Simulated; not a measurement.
Program: an electronic-structure code.

The input (input.yaml):

```yaml
crystal:
  lattice:
    - [3.319195, 4.43675, 5.07546]
    - [3.319195, -4.43675, 5.07546]
    - [9.707, 0.0, 0.0]
  atoms:
    - { symbol: Na, position: [0.95275808, 0.3359331, 0.33634694] }
    - { symbol: Na, position: [0.62434736, 0.19633145, 0.08639793] }
    - { symbol: Ti, position: [0.57736968, 0.71575453, 0.36775316] }
    - { symbol: Ti, position: [1.00719724, 0.80864787, 0.1119231] }
    - { symbol: Si, position: [0.24270389, 0.04207937, 0.16008973] }
    - { symbol: Si, position: [0.23864577, 0.05810165, 0.55083653] }
    - { symbol: Si, position: [0.31423218, 0.47042862, 0.31097252] }
    - { symbol: Si, position: [0.26877845, 0.46941273, 0.90741208] }
    - { symbol: O, position: [0.19628857, 0.99804825, 0.02861663] }
    - { symbol: O, position: [0.31334482, 0.08429139, 0.67703505] }
    - { symbol: O, position: [0.36947353, 0.53116723, 0.42267763] }
    - { symbol: O, position: [0.22298584, 0.43897183, 0.77011436] }
    - { symbol: O, position: [0.44564014, 0.89247051, 0.17021116] }
    - { symbol: O, position: [0.35959355, 0.83777321, 0.52337965] }
    - { symbol: O, position: [0.11851918, 0.58218456, 0.25994021] }
    - { symbol: O, position: [0.14862183, 0.65399455, 0.9627796] }
    - { symbol: O, position: [0.0366932, 1.00594586, 0.34639296] }
    - { symbol: O, position: [0.28945825, 0.24203572, 0.38759939] }
    - { symbol: O, position: [0.49475323, 0.4953811, 0.12151704] }
    - { symbol: O, position: [0.20686123, 0.31032964, 0.11011133] }
    - { symbol: Na, position: [0.45938931, 0.74126067, 0.92286799] }
    - { symbol: Na, position: [0.05844005, 0.68531489, 0.59096855] }
    - { symbol: Ti, position: [0.06423237, 0.21200162, 0.85704957] }
    - { symbol: Ti, position: [0.47749613, 0.31196874, 0.60257031] }
    - { symbol: Si, position: [0.71085307, 0.51978733, 0.68209371] }
    - { symbol: Si, position: [0.76776319, 0.52980104, 0.06398544] }
    - { symbol: Si, position: [0.81616318, 1.00049696, 0.80557155] }
    - { symbol: Si, position: [0.78767966, 0.98336951, 0.41675367] }
    - { symbol: O, position: [0.69701351, 0.50321026, 0.50760752] }
    - { symbol: O, position: [0.7956875, 0.58514042, 0.20417687] }
    - { symbol: O, position: [0.87652763, 0.01527916, 0.9380193] }
    - { symbol: O, position: [0.76658635, 0.94805148, 0.26107001] }
    - { symbol: O, position: [0.91101529, 0.40886845, 0.71070567] }
    - { symbol: O, position: [0.90070816, 0.35672006, 0.00334742] }
    - { symbol: O, position: [0.62348553, 0.16405434, 0.75294207] }
    - { symbol: O, position: [0.62150733, 0.18049324, 0.42529657] }
    - { symbol: O, position: [0.50322092, 0.47943781, 0.84073412] }
    - { symbol: O, position: [0.77346716, 0.76619828, 0.89369259] }
    - { symbol: O, position: [0.99246714, 0.03607958, 0.61771312] }
    - { symbol: O, position: [0.74610389, 0.78459269, 0.59682878] }
basis:
  ecutwfc: 420.0
kpoints:
  mp_grid: { grid: [1, 1, 1] }
hamiltonian:
  xc: pbesol
scf:
  occupations: { method: fermi_dirac, width: 0.05 }
  lower_state_search: "off"
  max_iter: 73
md:
  timestep: 1
  n_steps: 25
  ensemble: nvt_langevin
  temperature: 2400.0
  initial_velocities: maxwell_boltzmann
  seed: 420335
  friction: 0.005
  masses: [{ species: Na, mass: 0.0 }]
```

Command:

```bash
$ dft run input.yaml --threads 2 --pin off --max-ram 5120MiB --backend cpu --events-out ev --progress --plain --runs-dir out
```

Question: What happens when this is run?

Answer: The input was rejected before any iteration.

```
Error: invalid value for `md.masses[].mass`: must be finite and > 0; got 0 u
```

Cost: the PBEsol dynamics run behind this (40 atoms in its input) lasted 0.03 s of wall time on 2 threads of Intel Xeon Platinum 8488C (Sapphire Rapids). The host was shared, so the time is rough. The program was a development build.
